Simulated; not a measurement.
# Hf2BeCN2: what a guessed cell relaxes into, part 2 of 3

Where does this trial cell of Hf2BeCN2 go when cell and atoms are let free?

DFT PBE, scalar-relativistic, plane waves, PAW. The steps go on from the part before.

### Step 4. Full relaxation

The end of the coarse run is made exact in the group found at a tolerance of 0.06 Å and reduced to its primitive cell.

input.yaml

```yaml
crystal:
  lattice:
    - [3.4051461495, 0.0, 0.0]
    - [0.0, 3.4051461495, 0.0]
    - [0.0, 0.0, 5.6979250701]
  atoms:
    - { symbol: Hf, position: [0.0, 0.0, 0.2485656122] }
    - { symbol: Hf, position: [0.0, 0.0, 0.7514343878] }
    - { symbol: Be, position: [0.5, 0.5, 0.0] }
    - { symbol: C, position: [0.5, 0.5, 0.5] }
    - { symbol: "N", position: [0.0, 0.5, 0.0] }
    - { symbol: "N", position: [0.5, 0.0, 0.0] }
basis:
  ecutwfc: 420
kpoints:
  mp_grid: { grid: [12, 12, 8] }
hamiltonian:
  xc: pbe
scf:
  occupations: { method: gaussian, width: 0.1 }
output:
  forces: true
  stress: true
  eigenvalues: true
  write_density: true
  write_potential: true
  elf: true
  volumetric_format: npy
relax:
  adjacent_minimum: "off"
  f_tol: 0.01
  max_steps: 80
  cell: { stress_tol: 0.05 }
```

On the command line:

```console
$ dft run input.yaml --threads 1 --pin off --max-ram 2048MiB --backend cpu --events-out ev --progress --plain --runs-dir out
```

Log:

```text
Warning: RAYON_NUM_THREADS=1 ignored (pool sized by the plan → 1); use --threads N
Engine: dft, x86_64-unknown-linux-gnu
Pseudopotentials: kind: paw
Pseudopotential: Hf, paw, valence charge 26, recommended cutoff 420 eV (normal), Hf.paw
Pseudopotential: Be, paw, valence charge 2, recommended cutoff 420 eV (normal), Be.paw
Pseudopotential: C, paw, valence charge 4, recommended cutoff 420 eV (normal), C.paw
Pseudopotential: N, paw, valence charge 5, recommended cutoff 420 eV (normal), N.paw
Functional definition: PBE
  parameter kappa = 0.804
  parameter beta = 0.06672455060314922
  exchange = pbe_x(kappa = kappa, mu = beta*pi^2/3)
  correlation = pbe_c(beta = beta)
Crystal: 6 atoms, lattice volume = 66.068 Å³
Basis set: ecut = 420 eV, 1295 PW (Γ), exchange–correlation on 48×48×80 points (8 copies of the dense FFT grid, shifted against one another)
Bands: 41, of which v1, the nominal top of the filled ones, is band 34 counted from 1 (33 counted from 0)
Symmetry: 16 space group operations
Space group: P4/mmm (ITA 123), of the structure as read, at distance tolerance 4.0e-5 Å
k-points: 140 of 1152
Non-local potential: Hf, projectors of the file, l = 0: 3, l = 1: 2, l = 2: 2, l = 3: 3
Non-local potential: Be, projectors of the file, l = 0: 2, l = 1: 2, l = 2: 1
Non-local potential: C, projectors of the file, l = 0: 2, l = 1: 2, l = 2: 1
Non-local potential: N, projectors of the file, l = 0: 2, l = 1: 2, l = 2: 1
PAW form: soft (Blöchl's): semilocal exchange-correlation on the pseudo side does not see the compensation charge
PAW one-centre angular grid: Hf, 590 points (default); XC on 64 Gauss nodes
PAW one-centre angular grid: Be, 110 points (default); XC on 64 Gauss nodes
PAW one-centre angular grid: C, 110 points (default); XC on 64 Gauss nodes
PAW one-centre angular grid: N, 110 points (default); XC on 64 Gauss nodes
Initial density: superposition of atomic densities (neutral atoms: chi_scale 0, normalization atom), corrected by the library's trained network
Initial wavefunctions: pseudopotential atomic-orbital guess
Functional: x = pbe(κ = 0.804, μ = 0.2195149727645171), c = pbe(β = 0.06672455060314922)
SCF iter   1: F=—  HF=-32556.660727 eV  |F-HF|=—  |Δ(HF+E_count)|=         —  Δρ=1.20e-2  dr2=2.68e-1  ethr=1.77e-3  ⟨swp⟩=5.2  Hψ=19683  notcnv=0  defer=9
preconditioner: auto → Kerker (q_TF=auto, 2.741 Å⁻¹)  [metal: Δε(μ)=0.012 eV  Ē_g=16.736 eV  σ=0.100 eV  W_gap=0.07  n_scr=20 (ndim 8)  ℏωp=36.5 eV  f_vac=0.000  D(μ)=1.18/eV (n_scr^D=2)]
SCF iter   2: F=—  HF=-32556.631090 eV  |F-HF|=—  |Δ(HF+E_count)|=   2.96e-2  Δρ=4.50e-3  dr2=4.08e-2  ethr=3.94e-4  ⟨swp⟩=1.9  Hψ=7253  notcnv=0  defer=231
SCF iter   3: F=—  HF=-32556.625658 eV  |F-HF|=—  |Δ(HF+E_count)|=   5.43e-3  Δρ=2.47e-3  dr2=1.30e-2  ethr=6.01e-5  ⟨swp⟩=1.5  Hψ=5573  notcnv=0  defer=231
SCF iter   4: F=—  HF=-32556.623237 eV  |F-HF|=—  |Δ(HF+E_count)|=   2.42e-3  Δρ=9.99e-4  dr2=1.12e-3  ethr=1.91e-5  ⟨swp⟩=2.0  Hψ=9347  notcnv=0  defer=231
SCF iter   5: F=—  HF=-32556.622493 eV  |F-HF|=—  |Δ(HF+E_count)|=   7.44e-4  Δρ=5.51e-4  dr2=2.04e-4  ethr=1.64e-6  ⟨swp⟩=2.0  Hψ=9970  notcnv=0  defer=231
SCF iter   6: F=—  HF=-32556.622470 eV  |F-HF|=—  |Δ(HF+E_count)|=   2.37e-5  Δρ=1.85e-4  dr2=3.18e-5  ethr=2.99e-7  ⟨swp⟩=2.0  Hψ=9117  notcnv=0  defer=231
SCF iter   7: F=—  HF=-32556.622832 eV  |F-HF|=—  |Δ(HF+E_count)|=   3.62e-4  Δρ=8.00e-5  dr2=3.63e-6  ethr=4.68e-8  ⟨swp⟩=2.0  Hψ=9118  notcnv=0  defer=236
SCF iter   8: F=—  HF=-32556.622831 eV  |F-HF|=—  |Δ(HF+E_count)|=   3.70e-7  Δρ=1.91e-5  dr2=3.15e-7  ethr=5.35e-9  ⟨swp⟩=2.0  Hψ=9138  notcnv=0  defer=236
SCF iter   9: F=-32556.622831 eV  HF=-32556.622831 eV  |F-HF|=3.64e-8  |Δ(HF+E_count)|=   1.03e-7  Δρ=6.05e-6  dr2=2.27e-8  ethr=1.47e-10  ⟨swp⟩=13.6  Hψ=46711  notcnv=0
SCF 1 converged in 9 iterations: F = -32556.622831 eV  dr2 = 2.27e-8
  Residual-converged pass: ⟨swp⟩=1.0  Hψ=6308  notcnv=0  max |occ|·‖R‖ = 7.1e-9 eV (tolerance 1.0e-8 eV)  dr2=2.27e-8  dr2_onsite=4.18e-8  max |Δocc| = 9.7e-11
relax step   1: F+E_penalty+E_count = -32556.62283118 eV  Δ(F+E_penalty+E_count) = +0.000e0 eV  max|allowed force component| = 1.864e-1 eV/Å  Δτ_max = 0.0000 Å  P = -0.181 GPa  Ω = 66.068 Å³  (9 SCF iters, dr2 threshold 1.00e-7 eV, accepted)
Crystal: 6 atoms, lattice volume = 65.106 Å³
Basis set: ecut = 420 eV, 1287 PW (Γ), exchange–correlation on 48×48×80 points (8 copies of the dense FFT grid, shifted against one another)
Initial density: handed on by an earlier stage of this run
Initial wavefunctions: those handed on with the density
iter 1 solved again at ethr=3.63e-5 eV; its pass at ethr=3.10e-3 eV (dr2=2.47e-2 eV) is discarded
SCF iter   1: F=—  HF=-32556.605404 eV  |F-HF|=—  |Δ(HF+E_count)|=         —  Δρ=4.95e-3  dr2=2.54e-2  ethr=3.63e-5  ⟨swp⟩=1.2  Hψ=27101  notcnv=0
preconditioner: auto → Kerker (q_TF=auto, 2.748 Å⁻¹)  [metal: Δε(μ)=0.004 eV  Ē_g=16.791 eV  σ=0.100 eV  W_gap=0.02  n_scr=20 (ndim 8)  ℏωp=36.8 eV  f_vac=0.000  D(μ)=1.28/eV (n_scr^D=6)]
SCF iter   2: F=—  HF=-32556.601987 eV  |F-HF|=—  |Δ(HF+E_count)|=   3.42e-3  Δρ=2.24e-3  dr2=4.95e-3  ethr=3.63e-5  ⟨swp⟩=2.0  Hψ=6224  notcnv=0
SCF iter   3: F=—  HF=-32556.600993 eV  |F-HF|=—  |Δ(HF+E_count)|=   9.94e-4  Δρ=8.22e-4  dr2=1.10e-3  ethr=7.29e-6  ⟨swp⟩=2.3  Hψ=9145  notcnv=0
SCF iter   4: F=—  HF=-32556.600743 eV  |F-HF|=—  |Δ(HF+E_count)|=   2.50e-4  Δρ=3.63e-4  dr2=2.11e-4  ethr=1.62e-6  ⟨swp⟩=2.0  Hψ=10176  notcnv=0
SCF iter   5: F=—  HF=-32556.601017 eV  |F-HF|=—  |Δ(HF+E_count)|=   2.74e-4  Δρ=2.39e-4  dr2=3.75e-5  ethr=3.10e-7  ⟨swp⟩=2.0  Hψ=8973  notcnv=0
SCF iter   6: F=—  HF=-32556.601009 eV  |F-HF|=—  |Δ(HF+E_count)|=   8.36e-6  Δρ=6.67e-5  dr2=5.36e-6  ethr=5.52e-8  ⟨swp⟩=2.0  Hψ=7707  notcnv=0
SCF iter   7: F=—  HF=-32556.601008 eV  |F-HF|=—  |Δ(HF+E_count)|=   6.53e-7  Δρ=3.15e-5  dr2=8.41e-7  ethr=7.89e-9  ⟨swp⟩=2.9  Hψ=10381  notcnv=0
SCF iter   8: F=-32556.601008 eV  HF=-32556.601008 eV  |F-HF|=7.82e-8  |Δ(HF+E_count)|=   9.35e-8  Δρ=1.28e-5  dr2=6.90e-8  ethr=8.82e-10  ⟨swp⟩=9.5  Hψ=42951  notcnv=0
SCF 2 converged in 8 iterations: F = -32556.601008 eV  dr2 = 6.90e-8
relax step   2: F+E_penalty+E_count = -32556.60100809 eV  Δ(F+E_penalty+E_count) = +2.182e-2 eV  max|allowed force component| = 7.499e-1 eV/Å  Δτ_max = 0.0250 Å  P = +1.050 GPa  Ω = 65.106 Å³  energy of the carried Pulay correction = +2.571e-3 eV  (8 SCF iters, dr2 threshold 6.00e-7 eV, rejected (line search))
Crystal: 6 atoms, lattice volume = 65.896 Å³
iter 1 solved again at ethr=3.19e-5 eV; its pass at ethr=3.10e-3 eV (dr2=2.17e-2 eV) is discarded
SCF iter   1: F=—  HF=-32556.627711 eV  |F-HF|=—  |Δ(HF+E_count)|=         —  Δρ=4.29e-3  dr2=2.17e-2  ethr=3.19e-5  ⟨swp⟩=1.2  Hψ=26469  notcnv=0
preconditioner: auto → Kerker (q_TF=auto, 2.743 Å⁻¹)  [metal: Δε(μ)=0.005 eV  Ē_g=16.829 eV  σ=0.100 eV  W_gap=0.03  n_scr=20 (ndim 8)  ℏωp=36.6 eV  f_vac=0.000  D(μ)=1.77/eV (n_scr^D=14)]
SCF iter   2: F=—  HF=-32556.625196 eV  |F-HF|=—  |Δ(HF+E_count)|=   2.51e-3  Δρ=1.86e-3  dr2=2.74e-3  ethr=3.19e-5  ⟨swp⟩=2.0  Hψ=6241  notcnv=0
SCF iter   3: F=—  HF=-32556.624633 eV  |F-HF|=—  |Δ(HF+E_count)|=   5.64e-4  Δρ=8.47e-4  dr2=1.08e-3  ethr=4.02e-6  ⟨swp⟩=1.7  Hψ=6781  notcnv=0
SCF iter   4: F=—  HF=-32556.624404 eV  |F-HF|=—  |Δ(HF+E_count)|=   2.29e-4  Δρ=2.41e-4  dr2=6.08e-5  ethr=1.58e-6  ⟨swp⟩=2.1  Hψ=9749  notcnv=0
SCF iter   5: F=—  HF=-32556.624747 eV  |F-HF|=—  |Δ(HF+E_count)|=   3.43e-4  Δρ=1.49e-4  dr2=1.86e-5  ethr=8.95e-8  ⟨swp⟩=2.2  Hψ=10219  notcnv=0
SCF iter   6: F=—  HF=-32556.624742 eV  |F-HF|=—  |Δ(HF+E_count)|=   5.06e-6  Δρ=5.40e-5  dr2=3.48e-6  ethr=2.73e-8  ⟨swp⟩=2.0  Hψ=9072  notcnv=0
SCF iter   7: F=—  HF=-32556.624740 eV  |F-HF|=—  |Δ(HF+E_count)|=   2.48e-6  Δρ=2.25e-5  dr2=4.97e-7  ethr=5.11e-9  ⟨swp⟩=2.0  Hψ=7046  notcnv=0
SCF iter   8: F=—  HF=-32556.624740 eV  |F-HF|=—  |Δ(HF+E_count)|=   1.92e-8  Δρ=5.32e-6  dr2=2.17e-8  ethr=7.31e-10  ⟨swp⟩=2.0  Hψ=9912  notcnv=0
SCF iter   9: F=—  HF=-32556.624740 eV  |F-HF|=—  |Δ(HF+E_count)|=   8.09e-9  Δρ=1.81e-6  dr2=1.85e-9  ethr=3.19e-11  ⟨swp⟩=2.9  Hψ=11684  notcnv=0
SCF iter  10: F=—  HF=-32556.624740 eV  |F-HF|=—  |Δ(HF+E_count)|=   1.74e-9  Δρ=5.42e-7  dr2=1.98e-10  ethr=2.73e-12  ⟨swp⟩=2.0  Hψ=10437  notcnv=0
SCF iter  11: F=-32556.624740 eV  HF=-32556.624740 eV  |F-HF|=0.00e0  |Δ(HF+E_count)|=  6.55e-11  Δρ=1.46e-7  dr2=1.57e-11  ethr=1.00e-12  ⟨swp⟩=6.1  Hψ=28655  notcnv=0
the search or the solves at the SCF's close seem to have found levels that the self-consistency loop had missed (the run counts 1). By its estimate they hold under 1e-12 electrons; where the run keeps them, the occupations were computed again with them
SCF 3 converged in 11 iterations: F = -32556.624740 eV  dr2 = 1.57e-11
relax step   3: F+E_penalty+E_count = -32556.62473957 eV  Δ(F+E_penalty+E_count) = -1.908e-3 eV  max|allowed force component| = 1.513e-2 eV/Å  Δτ_max = 0.0048 Å  P = -0.010 GPa  Ω = 65.896 Å³  energy of the carried Pulay correction = +4.571e-4 eV  (11 SCF iters, accepted)
Crystal: 6 atoms, lattice volume = 65.883 Å³
iter 1 solved again at ethr=2.17e-8 eV; its pass at ethr=3.10e-3 eV (dr2=1.48e-5 eV) is discarded
SCF iter   1: F=—  HF=-32556.624424 eV  |F-HF|=—  |Δ(HF+E_count)|=         —  Δρ=9.37e-5  dr2=1.41e-5  ethr=2.17e-8  ⟨swp⟩=2.1  Hψ=24163  notcnv=0
preconditioner: auto → Kerker (q_TF=auto, 2.743 Å⁻¹)  [metal: Δε(μ)=0.019 eV  Ē_g=16.806 eV  σ=0.100 eV  W_gap=0.11  n_scr=20 (ndim 8)  ℏωp=36.6 eV  f_vac=0.000  D(μ)=1.66/eV (n_scr^D=6)]
SCF iter   2: F=—  HF=-32556.624781 eV  |F-HF|=—  |Δ(HF+E_count)|=   3.57e-4  Δρ=3.53e-5  dr2=1.38e-6  ethr=2.08e-8  ⟨swp⟩=2.0  Hψ=6891  notcnv=0
SCF iter   3: F=—  HF=-32556.624781 eV  |F-HF|=—  |Δ(HF+E_count)|=   2.39e-7  Δρ=1.77e-5  dr2=6.10e-7  ethr=2.04e-9  ⟨swp⟩=1.2  Hψ=5774  notcnv=0
SCF iter   4: F=—  HF=-32556.624781 eV  |F-HF|=—  |Δ(HF+E_count)|=   1.39e-7  Δρ=5.29e-6  dr2=3.92e-8  ethr=8.97e-10  ⟨swp⟩=2.2  Hψ=9839  notcnv=0
SCF iter   5: F=-32556.624781 eV  HF=-32556.624781 eV  |F-HF|=1.03e-8  |Δ(HF+E_count)|=   6.73e-9  Δρ=2.76e-6  dr2=7.45e-9  ethr=2.10e-11  ⟨swp⟩=7.4  Hψ=34220  notcnv=0
SCF 4 converged in 5 iterations: F = -32556.624781 eV  dr2 = 7.45e-9
relax step   4: F+E_penalty+E_count = -32556.62478091 eV  Δ(F+E_penalty+E_count) = -4.134e-5 eV  max|allowed force component| = 8.224e-4 eV/Å  Δτ_max = 0.0004 Å  P = +0.002 GPa  Ω = 65.883 Å³  energy of the carried Pulay correction = +4.918e-4 eV  (5 SCF iters, dr2 threshold 1.43e-8 eV, accepted)
Initial wavefunctions: pseudopotential atomic-orbital guess (no wavefunctions were taken with the density)
iter 1 solved again at ethr=1.00e-7 eV; its pass at ethr=3.10e-3 eV (dr2=6.80e-5 eV) is discarded
SCF iter   1: F=—  HF=-32556.623906 eV  |F-HF|=—  |Δ(HF+E_count)|=         —  Δρ=1.87e-5  dr2=6.94e-8  ethr=1.00e-7  ⟨swp⟩=3.1  Hψ=34451  notcnv=0
preconditioner: auto → Kerker (q_TF=auto, 2.743 Å⁻¹)  [metal: Δε(μ)=0.020 eV  Ē_g=16.806 eV  σ=0.100 eV  W_gap=0.11  n_scr=20 (ndim 8)  ℏωp=36.6 eV  f_vac=0.000  D(μ)=1.66/eV (n_scr^D=6)]
SCF iter   2: F=—  HF=-32556.624267 eV  |F-HF|=—  |Δ(HF+E_count)|=   3.61e-4  Δρ=1.06e-5  dr2=2.42e-8  ethr=1.02e-10  ⟨swp⟩=3.0  Hψ=12096  notcnv=0
SCF iter   3: F=—  HF=-32556.624267 eV  |F-HF|=—  |Δ(HF+E_count)|=   1.72e-8  Δρ=5.53e-6  dr2=5.06e-9  ethr=3.56e-11  ⟨swp⟩=3.0  Hψ=9928  notcnv=0
SCF iter   4: F=—  HF=-32556.624267 eV  |F-HF|=—  |Δ(HF+E_count)|=   6.43e-9  Δρ=2.41e-6  dr2=1.69e-9  ethr=7.44e-12  ⟨swp⟩=2.0  Hψ=8888  notcnv=0
SCF iter   5: F=—  HF=-32556.624267 eV  |F-HF|=—  |Δ(HF+E_count)|=   1.27e-9  Δρ=8.35e-7  dr2=7.71e-10  ethr=2.49e-12  ⟨swp⟩=2.0  Hψ=9106  notcnv=0
SCF iter   6: F=—  HF=-32556.624267 eV  |F-HF|=—  |Δ(HF+E_count)|=  2.55e-11  Δρ=4.40e-7  dr2=2.88e-10  ethr=1.13e-12  ⟨swp⟩=2.0  Hψ=9195  notcnv=0
SCF iter   7: F=-32556.624267 eV  HF=-32556.624267 eV  |F-HF|=1.46e-11  |Δ(HF+E_count)|=  1.46e-11  Δρ=1.56e-7  dr2=1.32e-11  ethr=1.00e-12  ⟨swp⟩=5.0  Hψ=28276  notcnv=0
SCF 5 converged in 7 iterations: F = -32556.624267 eV  dr2 = 1.32e-11
relax step   5: F+E_penalty+E_count = -32556.62426681 eV  Δ(F+E_penalty+E_count) = +5.141e-4 eV  max|allowed force component| = 9.630e-4 eV/Å  Δτ_max = 0.0000 Å  P = -0.009 GPa  Ω = 65.883 Å³  stress off target by 1.65e-2 GPa  SCF on the basis re-selected at this cell (its energy is not comparable with the rows above)  (7 SCF iters)
basis re-selected at this cell: Δ(F+E_penalty+E_count) = +5.141e-4 eV, ΔP = -0.010 GPa vs the last step (what re-selecting the basis moved, of the pressure what is left beyond the Pulay correction that the steps carried, after the strain that the cell walked since its last selection, with what the two solves' SCF thresholds leave and, on support functions, any second-order correction that the steps lacked; it is no measure of the basis error at this ecutwfc). This SCF's stress stands 1.65e-2 GPa from its target on what of the cell is left free (relax.cell.stress_tol is 5.00e-2 GPa) and its largest allowed force component is 9.63e-4 eV/Å (relax.f_tol is 1.00e-2 eV/Å): within both
SCF converged after 7 iterations
Free energy (F): -32556.624267 eV
Harris-Foulkes:  -32556.624267 eV  (|F-HF|=1.46e-11)
Internal energy: -32556.615963 eV  (E = F + TS)
E sigma→0 (E₀):  -32556.620115 eV
Entropy (-TS):   -0.008304 eV (-1.384 meV/atom)
Fermi energy:    17.723923 eV
--- Per-component energies (eV) ---
  E_band       = 88.238522
  E_kinetic    = 1216.018751
  E_local      = -11632.763386  (includes V_loc(G=0)·N_el)
  E_nonlocal   = -2365.297500
  E_hartree    = 5415.725769
  E_xc         = -788.240081
  E_vxc        = -766.121660  (∫ρ·V_xc dr)
  E_paw        = -14266.236191  (= ΣΔE_a)
  E_vpaw       = 2804.950717  (= ΣTr[D̂ρ^β])
  E_aug_tail   = 0.000203  (compensation charges beyond the density's cutoff)
  E_ewald      = -10135.823528
  E_smearing   = -0.008304  (= −TS)
  E_closure    = 0.000000  (closes the sum)
  Σ components = -32556.624267   (vs F -32556.624267, Δ=0.00e0)
--- Forces (eV/Å), atoms counted from 1 ---
  atom   1  Hf     0.00000000     0.00000000     0.00096302
  atom   2  Hf     0.00000000     0.00000000    -0.00096302
  atom   3  Be     0.00000000     0.00000000     0.00000000
  atom   4  C      0.00000000     0.00000000     0.00000000
  atom   5  N      0.00000000     0.00000000     0.00000000
  atom   6  N     -0.00000000     0.00000000     0.00000000
  max |Σ_I F_I| component: 1.08e-19 eV/Å
--- Stress (GPa, compression-positive) ---
       -0.004552       0.000000       0.000000
        0.000000      -0.004552       0.000000
        0.000000       0.000000      -0.016489
  P = ⅓ Tr σ = -0.0085 GPa (-0.085 kbar)
--- Band table (eV; the first three rows and the last of 140) ---
  k-point 0: bands = ["-44.7285", "-44.6456", "-14.1751", "-13.3453", "-13.3453", "-13.1838", "-13.1838", "-12.9211", "0.6394", "4.1439", "5.3229", "5.3256", "5.3256", "5.3715", "5.3881", "5.3881", "5.3889", "5.3966", "5.3966", "5.4082", "5.4129", "5.4318", "5.4318", "5.7611", "8.0540", "10.1363", "10.3362", "10.3362", "13.1272", "15.4428", "15.5987", "15.5987", "17.5978", "18.0924", "18.0924", "18.7389", "20.5841", "21.2979", "21.6826", "22.1763", "22.1763"]
  k-point 1: bands = ["-44.7254", "-44.6488", "-14.1324", "-13.3398", "-13.3398", "-13.1896", "-13.1896", "-12.9725", "0.6611", "4.1440", "5.3259", "5.3285", "5.3285", "5.3696", "5.3884", "5.3884", "5.3898", "5.3961", "5.3961", "5.4036", "5.4120", "5.4280", "5.4280", "5.7644", "7.8761", "10.3489", "10.3489", "10.4216", "13.1000", "15.4490", "15.6461", "15.6461", "17.4613", "17.9655", "17.9655", "18.8733", "20.6161", "21.5034", "21.6379", "22.1146", "22.1146"]
  k-point 2: bands = ["-44.7165", "-44.6578", "-14.0100", "-13.3241", "-13.3241", "-13.2057", "-13.2057", "-13.1160", "0.7140", "4.1443", "5.3338", "5.3365", "5.3365", "5.3653", "5.3893", "5.3893", "5.3923", "5.3924", "5.3947", "5.3947", "5.4095", "5.4180", "5.4180", "5.7725", "7.5447", "10.3794", "10.3794", "11.0649", "13.0359", "15.2425", "15.7830", "15.7830", "17.4748", "17.6445", "17.6445", "19.2402", "20.7070", "21.5166", "21.6264", "21.9887", "21.9887"]
  k-point 139: bands = ["-44.6735", "-44.6681", "-13.5497", "-13.5412", "-13.5412", "-13.4638", "-13.4638", "-13.4228", "2.4637", "2.4637", "5.3478", "5.3782", "5.3787", "5.3793", "5.3793", "5.3795", "5.3796", "5.3830", "5.3830", "5.3925", "5.3925", "5.4057", "5.4482", "5.4482", "8.9350", "9.0514", "10.7596", "13.6838", "13.6838", "14.5862", "14.5862", "16.5596", "17.0094", "17.6950", "18.1329", "18.4024", "21.4923", "21.4923", "21.9620", "22.4817", "23.5365"]
--- Relaxed structure (4 steps of the walk, 3 accepted, 1 SCFs on fresh bases) ---
  F+E_penalty+E_count = -32556.62426681 eV   max|allowed force component| = 9.630e-4 eV/Å   (the final SCF, on the basis selected at the relaxed cell)
  cell:  # Å, volume = 65.8826 Å³
    - [3.404932026775971, 2.5347405889239688e-36, 0.0]
    - [2.5347405889239688e-36, 3.404932026775971, 0.0]
    - [0.0, 0.0, 5.682686452688214]
  atoms:
    - { symbol: Hf, position: [7.951363032660347e-37, -7.609028661862018e-38, 0.24948058660261196] }
    - { symbol: Hf, position: [1.3923515585411024e-37, 1.5520117062663735e-37, 0.7505194133973881] }
    - { symbol: Be, position: [0.5, 0.5, 0.0] }
    - { symbol: C, position: [0.5, 0.5, 0.5] }
    - { symbol: N, position: [-6.2022933062285475e-37, 0.5, 0.0] }
    - { symbol: N, position: [0.5, 2.6221662099384613e-37, 0.0] }
```

Run time: 60 s. Hardware: 1 thread of Intel Xeon 6975P-C (Granite Rapids), shared host; peak memory 0.64 GiB.

Step by step:

```csv
step,E - E(step 1) (eV/cell),largest force component (eV/Å),pressure (GPa),volume (Å³)
1,0.0000,0.1864,-0.18,66.07
2,0.0218,0.7499,1.05,65.11
3,-0.0019,0.0151,-0.01,65.90
4,-0.0019,0.0008,0.00,65.88
5,-0.0014,0.0010,-0.01,65.88
```

Step 1 is the start. Step 5 repeats the geometry before it on a plane-wave basis chosen anew for that cell, so its energy need not be comparable with the rows above. Step 2 was tried and not accepted.

|  | before | after | change |
| --- | --- | --- | --- |
| a (Å) | 3.405 | 3.405 | 0.0 % |
| b (Å) | 3.405 | 3.405 | 0.0 % |
| c (Å) | 5.698 | 5.683 | -0.3 % |
| volume (Å³/atom) | 11.01 | 10.98 | -0.3 % |
| shortest distance (Å) | 1.703 | 1.702 | 0.0 % |
| space group (0.01 Å) | P4/mmm | P4/mmm | same |

The run keeps the 16 symmetry operations of the start, so it could not have lowered the symmetry.

Density in a lattice plane of the grid's cell (edges 3.40 and 5.68 Å, at 0.500 of the third edge), which holds Be and C and N.

Ten even steps from ' ' (0.05 e/Å³) to '@' (3.68 e/Å³):
```
%%%%++::..          ..::++%%
====::..              ..::==
......                  ....
                            
                            
                            
            ......          
        ....::::::....      
        ..::--==--::..      
        ..--======--..      
        ..::--==--::..      
        ....::::::....      
            ......          
                            
                            
                            
......                  ....
====::..              ..::==
%%%%++::..          ..::++%%
@@@@##--..          ..--##@@
```
Columns run along the first of these edges and rows up along the second, over one cell in 14 and 20 even steps from the bottom left corner. Atoms in the plane (fractional): Be at (0.50, 0.00), C at (0.50, 0.50), N at (1.00, 0.00).

ELF in the same plane.

Ten even steps from ' ' (0.00) to '@' (0.86):
```
--**@@@@%%--      --%%@@@@**
%%@@@@%%**--      --**%%@@@@
%%%%##**==::......::==**##%%
++++==--::::::::::::::--==++
::::::::::----==----::::::::
....::--==++******++==--::..
....--++##%%%%%%%%%%##++--..
..::==##%%@@%%%%%%@@%%##==::
::--++%%@@%%++--++%%@@%%++--
::--++%%@@##--  --##@@%%++--
::--++%%@@%%++--++%%@@%%++--
..::==##%%@@%%%%%%@@%%##==::
....--++##%%%%%%%%%%##++--..
....::--==++******++==--::..
::::::::::----==----::::::::
++++==--::::::::::::::--==++
%%%%##**==::......::==**##%%
%%@@@@%%**--      --**%%@@@@
--**@@@@%%--      --%%@@@@**
  --%%@@%%--      --%%@@%%--
```
Columns run along the first of these edges and rows up along the second, over one cell in 14 and 20 even steps from the bottom left corner. Atoms in the plane (fractional): Be at (0.50, 0.00), C at (0.50, 0.50), N at (1.00, 0.00).

Both are smooth fields of the valence electrons: close to the nuclei they are not physical.

Maxima of ELF outside the ion cores: 0.86 on the N–Be line, 0.8 Å from N; 0.82 in the shell around C, 0.8 Å from C; 0.81 in the shell around N, 0.7 Å from N.

(Continued in part 3 of 3.)
